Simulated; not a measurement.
**C5H4F6: one molecule under many settings**

Aim: run C5H4F6 under a spread of inputs, and see what each costs and gives.

Method: the settings change from run to run; program: unnamed code, Gaussian basis.

### 1 The molecule

The geometry comes from an earlier relaxation with PBE0-D4 in a triple-zeta def2 set; it is a stationary point, not always the lowest conformer.

SMILES `F[C@@H]1[C@@H](F)CC(F)(F)C1(F)F`, 15 atoms, charge 0, spin multiplicity 1.

Atoms are counted from 1 here; the program's logs count them from 0.

Bond lengths: F1–C2 1.374 Å, C2–C3 1.524 Å, C2–C10 1.534 Å, C2–H12 1.093 Å, C3–C4 1.510 Å, C3–H13 1.089 Å, C3–H14 1.092 Å, C4–F5 1.356 Å, C4–F6 1.340 Å, C4–C7 1.543 Å, C7–F8 1.355 Å, C7–F9 1.331 Å, C7–C10 1.541 Å, C10–F11 1.365 Å, C10–H15 1.093 Å. Angles: F1–C2–C3 111.3°, F1–C2–C10 111.4°, F1–C2–H12 108.0°, C3–C2–C10 106.8°, C3–C2–H12 111.5°, C10–C2–H12 107.8°, C2–C3–C4 103.0°, C2–C3–H13 113.8°, C2–C3–H14 109.6°, C4–C3–H13 112.1°, C4–C3–H14 108.7°, H13–C3–H14 109.4°, C3–C4–F5 110.3°, C3–C4–F6 114.4°, C3–C4–C7 103.5°, F5–C4–F6 107.8°, F5–C4–C7 107.9°, F6–C4–C7 112.8° and more.

As a file:

```xyz
15
charge 0, multiplicity 1
F    -1.69306   -0.28375   -1.77925
C    -0.66137    0.27257   -1.06248
C    -1.09292    0.60342    0.36145
C     0.20451    0.54346    1.13072
F     0.96274    1.63423    0.85874
F     0.05751    0.46713    2.46035
C     0.91725   -0.68966    0.53691
F     0.38356   -1.79107    1.11787
F     2.23166   -0.69173    0.74707
C     0.52734   -0.69093   -0.95414
F     1.56870   -0.28018   -1.73523
H    -0.32126    1.16405   -1.59609
H    -1.58163    1.57127    0.45880
H    -1.75841   -0.17832    0.73406
H     0.23347   -1.70121   -1.24947
```

### 2 revPBE0/def2-SVPD

Set apart from the defaults: charge -1, multiplicity 2, D3(BJ) dispersion, the search for lower states set to off.

File in.yaml:

```yaml
crystal:
  periodic: [false, false, false]
  atoms:
    - {symbol: F, position_ang: [-1.693057, -0.283749, -1.779253]}
    - {symbol: C, position_ang: [-0.661367, 0.272571, -1.062484]}
    - {symbol: C, position_ang: [-1.092921, 0.603425, 0.361449]}
    - {symbol: C, position_ang: [0.204508, 0.543455, 1.130720]}
    - {symbol: F, position_ang: [0.962741, 1.634232, 0.858737]}
    - {symbol: F, position_ang: [0.057513, 0.467134, 2.460346]}
    - {symbol: C, position_ang: [0.917253, -0.689656, 0.536906]}
    - {symbol: F, position_ang: [0.383560, -1.791068, 1.117868]}
    - {symbol: F, position_ang: [2.231656, -0.691729, 0.747074]}
    - {symbol: C, position_ang: [0.527340, -0.690930, -0.954142]}
    - {symbol: F, position_ang: [1.568699, -0.280183, -1.735229]}
    - {symbol: H, position_ang: [-0.321264, 1.164052, -1.596087]}
    - {symbol: H, position_ang: [-1.581625, 1.571273, 0.458801]}
    - {symbol: H, position_ang: [-1.758410, -0.178320, 0.734062]}
    - {symbol: H, position_ang: [0.233474, -1.701207, -1.249469]}
basis:
  gaussian: {orbitals: def2-SVPD}
total_charge: -1
magnetization: {spin_polarized: true, initial_magnetization: 1}
hamiltonian: {xc: {name: revPBE0}, dispersion: d3bj}
scf: {lower_state_search: off}
output: {forces: true}
```

The run is started by

```
$ dft run in.yaml --threads 4 --pin off --events-out ev --progress --plain --max-ram 66560MiB --backend cpu
```

What it wrote (excerpt; [...] marks lines left out):

```text
Functional definition: revPBE0
  name "revPBE0"
  cite "Zhang & Yang, Phys. Rev. Lett. 80, 890 (1998) doi:10.1103/PhysRevLett.80.890"
  cite "Adamo & Barone, J. Chem. Phys. 110, 6158 (1999) doi:10.1063/1.478522"
  cite "Perdew, Burke & Ernzerhof, Phys. Rev. Lett. 77, 3865 (1996) doi:10.1103/PhysRevLett.77.3865"
[...]
2211 factors; their error is unknown
[...]
mean field -21524.36909847 eV, -791.0059746275 hartree, gradient 4.4e-6 eV, S^2 0.750801; 0 other end points of the search recorded, 0 dependent functions left out
[...]
reference -21524.36914781 eV, -791.0059764407 hartree; 45, 44 occupied and 225, 226 virtual orbitals, 2211 factors
Total energy: -21525.16697401 eV, -791.0352960128 hartree
Atom 0 at    -1.693057    -0.283749    -1.779253 Å, force    -0.723819    -0.332718    -0.573109 eV/Å
Atom 1 at    -0.661367     0.272571    -1.062484 Å, force     1.144387    -0.436393     1.066445 eV/Å
Atom 2 at    -1.092921     0.603425     0.361449 Å, force     0.558129    -0.731714     0.019868 eV/Å
Atom 3 at     0.204508     0.543455     1.130720 Å, force    -0.256715    -1.178711    -1.445343 eV/Å
Atom 4 at     0.962741     1.634232     0.858737 Å, force     0.499469     0.963326     0.283930 eV/Å
Atom 5 at     0.057513     0.467134     2.460346 Å, force     0.007200     0.112379     0.990013 eV/Å
Atom 6 at     0.917253    -0.689656     0.536906 Å, force    -1.740257     1.549877    -1.624887 eV/Å
Atom 7 at     0.383560    -1.791068     1.117868 Å, force     0.065541    -1.394117     1.004414 eV/Å
Atom 8 at     2.231656    -0.691729     0.747074 Å, force     1.394176    -0.429061     0.508335 eV/Å
Atom 9 at     0.527340    -0.690930    -0.954142 Å, force    -1.809032     0.393858     1.983067 eV/Å
Atom 10 at     1.568699    -0.280183    -1.735229 Å, force     1.533199     0.305591    -1.295824 eV/Å
Atom 11 at    -0.321264     1.164052    -1.596087 Å, force    -0.250147     0.799647    -0.458649 eV/Å
Atom 12 at    -1.581625     1.571273     0.458801 Å, force    -0.499324     0.899751    -0.119891 eV/Å
Atom 13 at    -1.758410    -0.178320     0.734062 Å, force    -0.155761     0.065523     0.068931 eV/Å
Atom 14 at     0.233474    -1.701207    -1.249469 Å, force     0.232954    -0.587236    -0.407299 eV/Å
Dipole moment:     0.272705    -0.428029     0.648456 e Å
Checks for a lower state left out: stability, starts, cluster_reference, orbital_swaps, neighbouring_geometries, increment
```

It took 15 s on 4 threads of AMD EPYC 7R13, shared host; peak memory 1.4 GiB.

Largest force 2.841 eV/Å, ⟨S²⟩ 0.751.

### 3 wPBEh/def2-mTZVPP

Set apart from the defaults: high accuracy.

Edit in.yaml of step 2 so:

```diff
@@ -19,7 +19,4 @@
 basis:
-  gaussian: {orbitals: def2-SVPD}
-total_charge: -1
-magnetization: {spin_polarized: true, initial_magnetization: 1}
-hamiltonian: {xc: {name: revPBE0}, dispersion: d3bj}
-scf: {lower_state_search: off}
-output: {forces: true}
+  gaussian: {orbitals: def2-mTZVPP}
+hamiltonian: {xc: {name: wPBEh}}
+accuracy: high
```

The command is unchanged.

What it wrote (excerpt; [...] marks lines left out):

```text
Functional definition: wPBEh
  name "wPBEh"
  cite "Heyd, Scuseria & Ernzerhof, J. Chem. Phys. 118, 8207 (2003) doi:10.1063/1.1564060"
  cite "Krukau, Vydrov, Izmaylov & Scuseria, J. Chem. Phys. 125, 224106 (2006) doi:10.1063/1.2404663"
  cite "Heyd & Scuseria, J. Chem. Phys. 120, 7274 (2004) doi:10.1063/1.1668634"
  cite "Ernzerhof & Perdew, J. Chem. Phys. 109, 3313 (1998) doi:10.1063/1.476928"
  cite "Perdew, Burke & Ernzerhof, Phys. Rev. Lett. 77, 3865 (1996) doi:10.1103/PhysRevLett.77.3865"
  parent pbe
[...]
5474 factors; integrals over basis functions are off by at most 2.2e-8 eV
128 factors; integrals over basis functions are off by at most 1.3e-9 eV
[...]
mean field -21540.29623383 eV, -791.5912860559 hartree, gradient 3.6e-8 eV, S^2 0.000000; 0 other end points of the search recorded, 0 dependent functions left out
reference -21540.29623687 eV, -791.5912861677 hartree; 44, 44 occupied and 215, 215 virtual orbitals, 5474 factors
Total energy: -21540.29623687 eV, -791.5912861677 hartree
```

Wall time 19 s (4 threads of AMD EPYC 7R13, shared host); peak memory 2.7 GiB.

### 4 HF/pcseg-2

This run has charge -1, multiplicity 2, relativity set to none, high accuracy.

Edit in.yaml of step 3 so:

```diff
@@ -19,4 +19,7 @@
 basis:
-  gaussian: {orbitals: def2-mTZVPP}
-hamiltonian: {xc: {name: wPBEh}}
+  gaussian: {orbitals: pcseg-2}
+total_charge: -1
+magnetization: {spin_polarized: true, initial_magnetization: 1}
+hamiltonian: {xc: {name: HF}, pseudopotentials: {relativity: none}}
 accuracy: high
+output: {forces: true}
```

The run is started by

```
$ dft run in.yaml --threads 4 --pin off --events-out ev --progress --plain --max-ram 66560MiB --backend cuda --devices 0, --max-vram 37GiB
```

What it wrote (excerpt; [...] marks lines left out):

```text
Functional definition: HF
  name "HF"
  cite "Fock, Z. Phys. 61, 126 (1930) doi:10.1007/BF01340294"
  parent pbe
[...]
7200 factors; integrals over basis functions are off by at most 2.5e-8 eV
[...]
mean field -21456.12375149 eV, -788.4980043843 hartree, gradient 5.5e-8 eV, S^2 0.750994; 3 other end points of the search recorded, 0 dependent functions left out
[...]
reference -21456.12375149 eV, -788.4980043843 hartree; 45, 44 occupied and 341, 342 virtual orbitals, 7200 factors
Total energy: -21456.12375149 eV, -788.4980043843 hartree
Atom 0 at    -1.693057    -0.283749    -1.779253 Å, force     0.517967     0.014705     0.186331 eV/Å
Atom 1 at    -0.661367     0.272571    -1.062484 Å, force    -0.032547     0.100428    -0.015865 eV/Å
Atom 2 at    -1.092921     0.603425     0.361449 Å, force     0.045942    -0.406559     0.146226 eV/Å
[...]
Atom 5 at     0.057513     0.467134     2.460346 Å, force     0.299229    -0.001733    -0.617716 eV/Å
Atom 6 at     0.917253    -0.689656     0.536906 Å, force    -0.083130     0.154709     0.265631 eV/Å
Atom 7 at     0.383560    -1.791068     1.117868 Å, force     0.609117     0.480381    -0.260257 eV/Å
Atom 8 at     2.231656    -0.691729     0.747074 Å, force    -0.453192    -0.311621     0.032983 eV/Å
Atom 9 at     0.527340    -0.690930    -0.954142 Å, force    -0.291345    -0.292063    -0.202695 eV/Å
Atom 10 at     1.568699    -0.280183    -1.735229 Å, force    -0.173283    -0.291424     0.251989 eV/Å
Atom 11 at    -0.321264     1.164052    -1.596087 Å, force    -0.432325    -0.005373     0.143732 eV/Å
Atom 12 at    -1.581625     1.571273     0.458801 Å, force    -0.303212     0.306597    -0.228380 eV/Å
Atom 13 at    -1.758410    -0.178320     0.734062 Å, force     0.208951     0.307319    -0.093029 eV/Å
Atom 14 at     0.233474    -1.701207    -1.249469 Å, force     0.299520     0.423762     0.062852 eV/Å
Dipole moment:     1.172535    -1.821508     0.229654 e Å
```

Run time: 24 s. Hardware: 1 × H100 (card shared with other runs) with 4 threads of AMD EPYC 7R13, shared host; peak host memory 1.7 GiB.

Largest force 1.130 eV/Å, ⟨S²⟩ 0.751.

### 5 PBE-QIDH/6-31++G**

Options: charge +1, multiplicity 2, finite nuclei, the search for lower states set to full.

Edit in.yaml of step 4 so:

```diff
@@ -19,7 +19,7 @@
 basis:
-  gaussian: {orbitals: pcseg-2}
-total_charge: -1
+  gaussian: {orbitals: "6-31++G**", nuclear_model: gaussian}
+total_charge: 1
 magnetization: {spin_polarized: true, initial_magnetization: 1}
-hamiltonian: {xc: {name: HF}, pseudopotentials: {relativity: none}}
-accuracy: high
+hamiltonian: {xc: {name: PBE-QIDH}}
+scf: {lower_state_search: full}
 output: {forces: true}
```

The run is started by

```
$ dft run in.yaml --threads 4 --pin off --events-out ev --progress --plain --max-ram 66560MiB --backend cpu
```

What it wrote (excerpt; [...] marks lines left out):

```text
Functional definition: PBE-QIDH
  name "PBE-QIDH"
  cite "Brémond, Sancho-García, Pérez-Jiménez & Adamo, J. Chem. Phys. 141, 031101 (2014) doi:10.1063/1.4890314"
  cite "Perdew, Burke & Ernzerhof, Phys. Rev. Lett. 77, 3865 (1996) doi:10.1103/PhysRevLett.77.3865"
[...]
1980 factors; integrals over basis functions are off by at most 1.1e-3 eV
[...]
mean field -21492.44164437 eV, -789.8326623305 hartree, gradient 9.6e-6 eV, S^2 0.758732; 4 other end points of the search recorded, 0 dependent functions left out
11 core orbitals not correlated: weight in the atoms' cores, before any rotation towards them, 1.000 or more for the frozen orbitals, at most 0.000 for the correlated occupied ones
reference -21492.44167485 eV, -789.8326634506 hartree; 33, 32 occupied and 189, 190 virtual orbitals, 1980 factors
second order -53.76083507 eV of doubles, -0.00000000 eV of singles
[...]
Atom 5 at     0.057513     0.467134     2.460346 Å, force     0.373778    -0.388389    -1.389299 eV/Å
Atom 6 at     0.917253    -0.689656     0.536906 Å, force     2.645267    -3.385529     2.620553 eV/Å
Atom 7 at     0.383560    -1.791068     1.117868 Å, force     0.532632     1.480274    -0.902165 eV/Å
Atom 8 at     2.231656    -0.691729     0.747074 Å, force    -1.693477     0.127213    -0.358037 eV/Å
Atom 9 at     0.527340    -0.690930    -0.954142 Å, force     0.111353     0.159835    -3.723225 eV/Å
Atom 10 at     1.568699    -0.280183    -1.735229 Å, force    -0.884093    -0.436389     1.132061 eV/Å
Atom 11 at    -0.321264     1.164052    -1.596087 Å, force     0.118348    -0.051144    -0.068122 eV/Å
Atom 12 at    -1.581625     1.571273     0.458801 Å, force     0.250821     0.165640     0.264119 eV/Å
Atom 13 at    -1.758410    -0.178320     0.734062 Å, force    -0.084152     0.081240    -0.037336 eV/Å
Atom 14 at     0.233474    -1.701207    -1.249469 Å, force     0.327596    -0.158408     0.226244 eV/Å
Dipole moment:    -0.408224     0.037763    -0.087363 e Å
```

It took 64 s on 4 threads of AMD EPYC 7R13, shared host; peak memory 1.5 GiB.

Largest force 5.033 eV/Å, ⟨S²⟩ 0.759.

### 6 B3LYP5/def2-TZVP

This run has high accuracy.

Edit in.yaml of step 5 so:

```diff
@@ -19,7 +19,4 @@
 basis:
-  gaussian: {orbitals: "6-31++G**", nuclear_model: gaussian}
-total_charge: 1
-magnetization: {spin_polarized: true, initial_magnetization: 1}
-hamiltonian: {xc: {name: PBE-QIDH}}
-scf: {lower_state_search: full}
-output: {forces: true}
+  gaussian: {orbitals: def2-TZVP}
+hamiltonian: {xc: {name: B3LYP5}}
+accuracy: high
```

The run is started by

```
$ dft run in.yaml --threads 4 --pin off --events-out ev --progress --plain --max-ram 66560MiB --backend cuda --devices 0, --max-vram 37GiB
```

What it wrote (excerpt; [...] marks lines left out):

```text
Functional definition: B3LYP5
  name "B3LYP5"
  cite "Stephens, Devlin, Chabalowski & Frisch, J. Phys. Chem. 98, 11623 (1994) doi:10.1021/j100096a001"
  cite "Becke, Phys. Rev. A 38, 3098 (1988) doi:10.1103/PhysRevA.38.3098"
  cite "Lee, Yang & Parr, Phys. Rev. B 37, 785 (1988) doi:10.1103/PhysRevB.37.785"
  cite "Vosko, Wilk & Nusair, Can. J. Phys. 58, 1200 (1980) doi:10.1139/p80-159"
[...]
6599 factors; integrals over basis functions are off by at most 4.7e-8 eV
[...]
mean field -21551.20853589 eV, -791.9923057602 hartree, gradient 3.9e-8 eV, S^2 0.000000; 0 other end points of the search recorded, 0 dependent functions left out
reference -21551.20857810 eV, -791.9923073113 hartree; 44, 44 occupied and 321, 321 virtual orbitals, 6599 factors
Total energy: -21551.20857810 eV, -791.9923073113 hartree
```

Wall time 7.5 s (1 × H100 (card shared with other runs) with 4 threads of AMD EPYC 7R13, shared host); peak host memory 1.6 GiB.

(Part 1 of 2 ends here.)
